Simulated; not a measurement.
# CH6ClNSi: a spread of methods and bases

How do the results and run time of CH6ClNSi respond when the settings are drawn wide?

Method: the settings change from run to run; program: unnamed code, Gaussian basis.

## Step 1: The geometry

The geometry comes from an earlier relaxation with PBE0-D4 in a triple-zeta def2 set; it is a stationary point, not always the lowest conformer.

SMILES `C[SiH](N)Cl`, 10 atoms, charge 0, spin multiplicity 1.

Atoms are counted from 1 here; the program's logs count them from 0.

Bond lengths: C1–Si2 1.853 Å, C1–H5 1.092 Å, C1–H6 1.092 Å, C1–H7 1.093 Å, Si2–N3 1.706 Å, Si2–Cl4 2.081 Å, Si2–H8 1.480 Å, N3–H9 1.008 Å, N3–H10 1.008 Å. Angles: Si2–C1–H5 110.6°, Si2–C1–H6 110.4°, Si2–C1–H7 110.6°, H5–C1–H6 108.8°, H5–C1–H7 107.8°, H6–C1–H7 108.5°, C1–Si2–N3 110.0°, C1–Si2–Cl4 106.9°, C1–Si2–H8 113.9°, N3–Si2–Cl4 113.8°, N3–Si2–H8 107.4°, Cl4–Si2–H8 105.0°, Si2–N3–H9 120.0°, Si2–N3–H10 119.7°, H9–N3–H10 110.7°.

## Step 2: revPBE0/def2-TZVP

Set apart from the defaults: density fitting with cc-pVTZ-jkfit, the search for lower states set to full.

Input file in.yaml:

```yaml
crystal:
  periodic: [false, false, false]
  atoms:
    - {symbol: C, position_ang: [-0.924340, 0.960315, -0.429601]}
    - {symbol: Si, position_ang: [-0.055585, -0.637614, -0.073375]}
    - {symbol: N, position_ang: [1.200848, -0.379168, 1.050771]}
    - {symbol: Cl, position_ang: [0.594921, -1.392457, -1.900839]}
    - {symbol: H, position_ang: [-1.719983, 0.809460, -1.161595]}
    - {symbol: H, position_ang: [-1.359451, 1.369694, 0.484975]}
    - {symbol: H, position_ang: [-0.226905, 1.694279, -0.841385]}
    - {symbol: H, position_ang: [-0.936542, -1.689533, 0.482583]}
    - {symbol: H, position_ang: [1.847478, 0.382613, 0.917600]}
    - {symbol: H, position_ang: [1.662661, -1.168691, 1.473766]}
basis:
  gaussian: {orbitals: def2-TZVP, fitting: {mean_field: cc-pVTZ-jkfit}}
hamiltonian: {xc: {name: revPBE0}}
scf: {lower_state_search: full}
```

On the command line:

```bash
> dft run in.yaml --threads 2 --pin off --events-out ev --progress --plain --max-ram 32768MiB --backend cpu
```

Log:

```text
Functional definition: revPBE0
  name "revPBE0"
  cite "Zhang & Yang, Phys. Rev. Lett. 80, 890 (1998) doi:10.1103/PhysRevLett.80.890"
  cite "Adamo & Barone, J. Chem. Phys. 110, 6158 (1999) doi:10.1063/1.478522"
  cite "Perdew, Burke & Ernzerhof, Phys. Rev. Lett. 77, 3865 (1996) doi:10.1103/PhysRevLett.77.3865"
  parameter a = 0.25
  parameter kappa = 1.245
  parameter beta = 0.06672455060314922
  exchange = (1 - a)*pbe_x(kappa = kappa, mu = beta*pi^2/3) + a*exact_x
  correlation = pbe_c(beta = beta)
580 factors; integrals over basis functions are off by at most 4.9e-1 eV
mean field evaluation 1: about -23015.2631 eV, gradient 7.0e1 eV
mean field evaluation 2: about -23015.2629 eV, gradient 7.0e1 eV
mean field evaluation 4: about -23024.7627 eV, gradient 1.1e1 eV
mean field evaluation 8: about -23025.0347 eV, gradient 3.9e-2 eV
mean field evaluation 16: about -23025.0349 eV, gradient 4.0e-5 eV
mean field -23025.03492826 eV, -846.1544266843 hartree, gradient 4.0e-5 eV, S^2 0.000000; 0 other end points of the search recorded, 0 dependent functions left out
reference -23025.03496619 eV, -846.1544280781 hartree; 25, 25 occupied and 147, 147 virtual orbitals, 580 factors
Total energy: -23025.03496619 eV, -846.1544280781 hartree
```

Wall time 2.1 s (2 threads of AMD EPYC 7R13, shared host).

## Step 3: HSE06/cc-pVTZ-DK

Set apart from the defaults: high accuracy.

in.yaml: that of step 2 with these lines changed.

```diff
@@ -14,4 +14,4 @@
 basis:
-  gaussian: {orbitals: def2-TZVP, fitting: {mean_field: cc-pVTZ-jkfit}}
-hamiltonian: {xc: {name: revPBE0}}
-scf: {lower_state_search: full}
+  gaussian: {orbitals: cc-pVTZ-DK}
+hamiltonian: {xc: {name: HSE06}}
+accuracy: high
```

The command is unchanged.

Log, shortened:

```text
Functional definition: HSE06
  name "HSE06"
  cite "Heyd, Scuseria & Ernzerhof, J. Chem. Phys. 118, 8207 (2003) doi:10.1063/1.1564060"
  cite "Krukau, Vydrov, Izmaylov & Scuseria, J. Chem. Phys. 125, 224106 (2006) doi:10.1063/1.2404663"
  cite "Heyd & Scuseria, J. Chem. Phys. 120, 7274 (2004) doi:10.1063/1.1668634"
  cite "Ernzerhof & Perdew, J. Chem. Phys. 109, 3313 (1998) doi:10.1063/1.476928"
  cite "Perdew, Burke & Ernzerhof, Phys. Rev. Lett. 77, 3865 (1996) doi:10.1103/PhysRevLett.77.3865"
  parent pbe
[...]
  # The whole range is PBE's own exchange, as in plane waves. The composition of these papers is wPBEh.
[...]
3744 factors; integrals over basis functions are off by at most 4.7e-9 eV
111 factors; integrals over basis functions are off by at most 1.2e-9 eV
[...]
mean field -23075.03540851 eV, -847.9919104419 hartree, gradient 3.3e-8 eV, S^2 0.000000; 0 other end points of the search recorded, 0 dependent functions left out
reference -23075.03541236 eV, -847.9919105836 hartree; 25, 25 occupied and 187, 187 virtual orbitals, 3744 factors
Total energy: -23075.03541236 eV, -847.9919105836 hartree
Relativity: scalar
```

Wall time 16 s (2 threads of AMD EPYC 7R13, shared host); peak memory 1.3 GiB.

## Step 4: PBE/ANO-RCC-VTZP

Options: charge -1, multiplicity 2, atoms shaken by 0.03 Å, density fitting with cc-pVTZ-jkfit, a grid of angular degree 11, finite nuclei, D3(BJ) dispersion, high accuracy.

Input file in.yaml:

```yaml
crystal:
  periodic: [false, false, false]
  atoms:
    - {symbol: C, position_ang: [-0.937117, 0.931572, -0.463118]}
    - {symbol: Si, position_ang: [-0.030337, -0.616620, -0.087180]}
    - {symbol: N, position_ang: [1.207307, -0.379905, 1.053250]}
    - {symbol: Cl, position_ang: [0.627339, -1.377671, -1.858456]}
    - {symbol: H, position_ang: [-1.715972, 0.772430, -1.196759]}
    - {symbol: H, position_ang: [-1.374917, 1.341446, 0.550650]}
    - {symbol: H, position_ang: [-0.226230, 1.681314, -0.778131]}
    - {symbol: H, position_ang: [-0.930620, -1.690184, 0.464421]}
    - {symbol: H, position_ang: [1.847118, 0.404677, 0.889013]}
    - {symbol: H, position_ang: [1.662820, -1.210627, 1.436402]}
basis:
  gaussian: {orbitals: ANO-RCC-VTZP, fitting: {mean_field: cc-pVTZ-jkfit}, final_grid: {core_spheres: 5, valence_spheres: 4, degree: 11}, nuclear_model: gaussian}
total_charge: -1
magnetization: {spin_polarized: true, initial_magnetization: 1}
hamiltonian: {xc: {name: PBE}, dispersion: d3bj}
accuracy: high
output: {forces: true}
```

Launched as before.

Log, shortened:

```text
Functional definition: PBE
  name "PBE"
  cite "Perdew, Burke & Ernzerhof, Phys. Rev. Lett. 77, 3865 (1996) doi:10.1103/PhysRevLett.77.3865"
  parent pbe
[...]
580 factors; integrals over basis functions are off by at most 4.2e-1 eV
[...]
mean field -23073.26759033 eV, -847.9269443220 hartree, gradient 6.9e-8 eV, S^2 0.750130; 10 other end points of the search recorded, 0 dependent functions left out
[...]
reference -23073.26759364 eV, -847.9269444440 hartree; 26, 25 occupied and 186, 187 virtual orbitals, 580 factors
Total energy: -23073.49075919 eV, -847.9351456265 hartree
Relativity: scalar
Atom 0 at    -0.937117     0.931572    -0.463118 Å, force    -0.622529     0.639523     2.309079 eV/Å
Atom 1 at    -0.030337    -0.616620    -0.087180 Å, force    -0.523645    -0.136225     1.383302 eV/Å
Atom 2 at     1.207307    -0.379905     1.053250 Å, force    -0.071024     0.071791     0.102697 eV/Å
Atom 3 at     0.627339    -1.377671    -1.858456 Å, force     0.385604    -0.598921    -1.388491 eV/Å
Atom 4 at    -1.715972     0.772430    -1.196759 Å, force    -0.459139     0.085673    -0.346279 eV/Å
Atom 5 at    -1.374917     1.341446     0.550650 Å, force     0.452813    -0.664767    -1.691507 eV/Å
Atom 6 at    -0.226230     1.681314    -0.778131 Å, force     0.302566     0.513784    -0.479598 eV/Å
Atom 7 at    -0.930620    -1.690184     0.464421 Å, force     0.055983     0.092266    -0.157081 eV/Å
Atom 8 at     1.847118     0.404677     0.889013 Å, force     0.188980    -0.244085     0.270980 eV/Å
Atom 9 at     1.662820    -1.210627     1.436402 Å, force     0.290391     0.240961    -0.003102 eV/Å
Dipole moment:    -1.038923    -0.903488    -0.938947 e Å
```

Run time: 14 s. Hardware: 2 threads of AMD EPYC 7R13, shared host; peak memory 0.58 GiB.

Largest force 2.476 eV/Å, ⟨S²⟩ 0.750.

## Step 5: PBE-QIDH/def2-SVP

This run has charge +1, multiplicity 2.

Input file in.yaml:

```yaml
crystal:
  periodic: [false, false, false]
  atoms:
    - {symbol: C, position_ang: [-0.924340, 0.960315, -0.429601]}
    - {symbol: Si, position_ang: [-0.055585, -0.637614, -0.073375]}
    - {symbol: N, position_ang: [1.200848, -0.379168, 1.050771]}
    - {symbol: Cl, position_ang: [0.594921, -1.392457, -1.900839]}
    - {symbol: H, position_ang: [-1.719983, 0.809460, -1.161595]}
    - {symbol: H, position_ang: [-1.359451, 1.369694, 0.484975]}
    - {symbol: H, position_ang: [-0.226905, 1.694279, -0.841385]}
    - {symbol: H, position_ang: [-0.936542, -1.689533, 0.482583]}
    - {symbol: H, position_ang: [1.847478, 0.382613, 0.917600]}
    - {symbol: H, position_ang: [1.662661, -1.168691, 1.473766]}
basis:
  gaussian: {orbitals: def2-SVP}
total_charge: 1
magnetization: {spin_polarized: true, initial_magnetization: 1}
hamiltonian: {xc: {name: PBE-QIDH}}
output: {forces: true}
```

Launched as before.

Log, shortened:

```text
Functional definition: PBE-QIDH
  name "PBE-QIDH"
  cite "Brémond, Sancho-García, Pérez-Jiménez & Adamo, J. Chem. Phys. 141, 031101 (2014) doi:10.1063/1.4890314"
  cite "Perdew, Burke & Ernzerhof, Phys. Rev. Lett. 77, 3865 (1996) doi:10.1103/PhysRevLett.77.3865"
[...]
926 factors; integrals over basis functions are off by at most 1.2e-3 eV
[...]
mean field -22987.11839038 eV, -844.7610196179 hartree, gradient 5.3e-6 eV, S^2 0.759551; 0 other end points of the search recorded, 0 dependent functions left out
12 core orbitals not correlated: weight in the atoms' cores, before any rotation towards them, 1.000 or more for the frozen orbitals, at most 0.000 for the correlated occupied ones
reference -22987.11840014 eV, -844.7610199765 hartree; 13, 12 occupied and 69, 70 virtual orbitals, 926 factors
second order -15.66994981 eV of doubles, -0.00000000 eV of singles
[...]
Atom 0 at    -0.924340     0.960315    -0.429601 Å, force     0.699404    -0.112544     0.521779 eV/Å
Atom 1 at    -0.055585    -0.637614    -0.073375 Å, force    -4.801481    -0.581006    -3.441944 eV/Å
Atom 2 at     1.200848    -0.379168     1.050771 Å, force     2.493609    -0.166990     0.368024 eV/Å
Atom 3 at     0.594921    -1.392457    -1.900839 Å, force     0.560822     0.311975     1.094091 eV/Å
Atom 4 at    -1.719983     0.809460    -1.161595 Å, force    -0.080881    -0.199992    -0.064900 eV/Å
Atom 5 at    -1.359451     1.369694     0.484975 Å, force    -0.144949     0.121834     0.083270 eV/Å
Atom 6 at    -0.226905     1.694279    -0.841385 Å, force     0.035014     0.152549    -0.090128 eV/Å
Atom 7 at    -0.936542    -1.689533     0.482583 Å, force     0.452397     0.139764     0.275251 eV/Å
Atom 8 at     1.847478     0.382613     0.917600 Å, force     0.478448     0.925239     0.335831 eV/Å
Atom 9 at     1.662661    -1.168691     1.473766 Å, force     0.307617    -0.590829     0.918725 eV/Å
Dipole moment:     0.623154     0.319877     1.196899 e Å
```

It took 8 s on 2 threads of AMD EPYC 7R13, shared host.

Largest force 5.936 eV/Å, ⟨S²⟩ 0.760.

## Step 6: CAM-B3LYP/cc-pVDZ

Set apart from the defaults: D3(BJ) dispersion, high accuracy.

in.yaml: that of step 5 with these lines changed.

```diff
@@ -14,6 +14,5 @@
 basis:
-  gaussian: {orbitals: def2-SVP}
-total_charge: 1
-magnetization: {spin_polarized: true, initial_magnetization: 1}
-hamiltonian: {xc: {name: PBE-QIDH}}
+  gaussian: {orbitals: cc-pVDZ}
+hamiltonian: {xc: {name: CAM-B3LYP}, dispersion: d3bj}
+accuracy: high
 output: {forces: true}
```

The command is unchanged.

Log, shortened:

```text
Functional definition: CAM-B3LYP
  name "CAM-B3LYP"
  cite "Yanai, Tew & Handy, Chem. Phys. Lett. 393, 51 (2004) doi:10.1016/j.cplett.2004.06.011"
  cite "Iikura, Tsuneda, Yanai & Hirao, J. Chem. Phys. 115, 3540 (2001) doi:10.1063/1.1383587"
  cite "Becke, Phys. Rev. A 38, 3098 (1988) doi:10.1103/PhysRevA.38.3098"
  cite "Lee, Yang & Parr, Phys. Rev. B 37, 785 (1988) doi:10.1103/PhysRevB.37.785"
  cite "Vosko, Wilk & Nusair, Can. J. Phys. 58, 1200 (1980) doi:10.1139/p80-159"
[...]
  # Exact exchange under (alpha + beta erf(omega r))/r, Becke's under what is left of 1/r.
[...]
2253 factors; integrals over basis functions are off by at most 3.8e-9 eV
458 factors; integrals over basis functions are off by at most 2.2e-9 eV
[...]
mean field -23026.72963130 eV, -846.2167058724 hartree, gradient 2.7e-8 eV, S^2 0.000000; 0 other end points of the search recorded, 0 dependent functions left out
[...]
Atom 0 at    -0.924340     0.960315    -0.429601 Å, force     0.026881    -0.058740     0.003208 eV/Å
Atom 1 at    -0.055585    -0.637614    -0.073375 Å, force    -0.416433     0.007503     0.165318 eV/Å
Atom 2 at     1.200848    -0.379168     1.050771 Å, force    -0.005720     0.113456     0.301547 eV/Å
Atom 3 at     0.594921    -1.392457    -1.900839 Å, force     0.197287    -0.205594    -0.519154 eV/Å
Atom 4 at    -1.719983     0.809460    -1.161595 Å, force    -0.207237    -0.036429    -0.190267 eV/Å
Atom 5 at    -1.359451     1.369694     0.484975 Å, force    -0.111153     0.102279     0.235263 eV/Å
Atom 6 at    -0.226905     1.694279    -0.841385 Å, force     0.180140     0.186960    -0.104394 eV/Å
Atom 7 at    -0.936542    -1.689533     0.482583 Å, force    -0.085190    -0.082115     0.046558 eV/Å
Atom 8 at     1.847478     0.382613     0.917600 Å, force     0.238968     0.247011    -0.060927 eV/Å
Atom 9 at     1.662661    -1.168691     1.473766 Å, force     0.182458    -0.274332     0.122847 eV/Å
Dipole moment:     0.106379     0.267915     0.360616 e Å
```

It took 6.5 s on 2 threads of AMD EPYC 7R13, shared host.

Largest force 0.592 eV/Å, dipole 2.22 D.

[end of part 1 of 2]
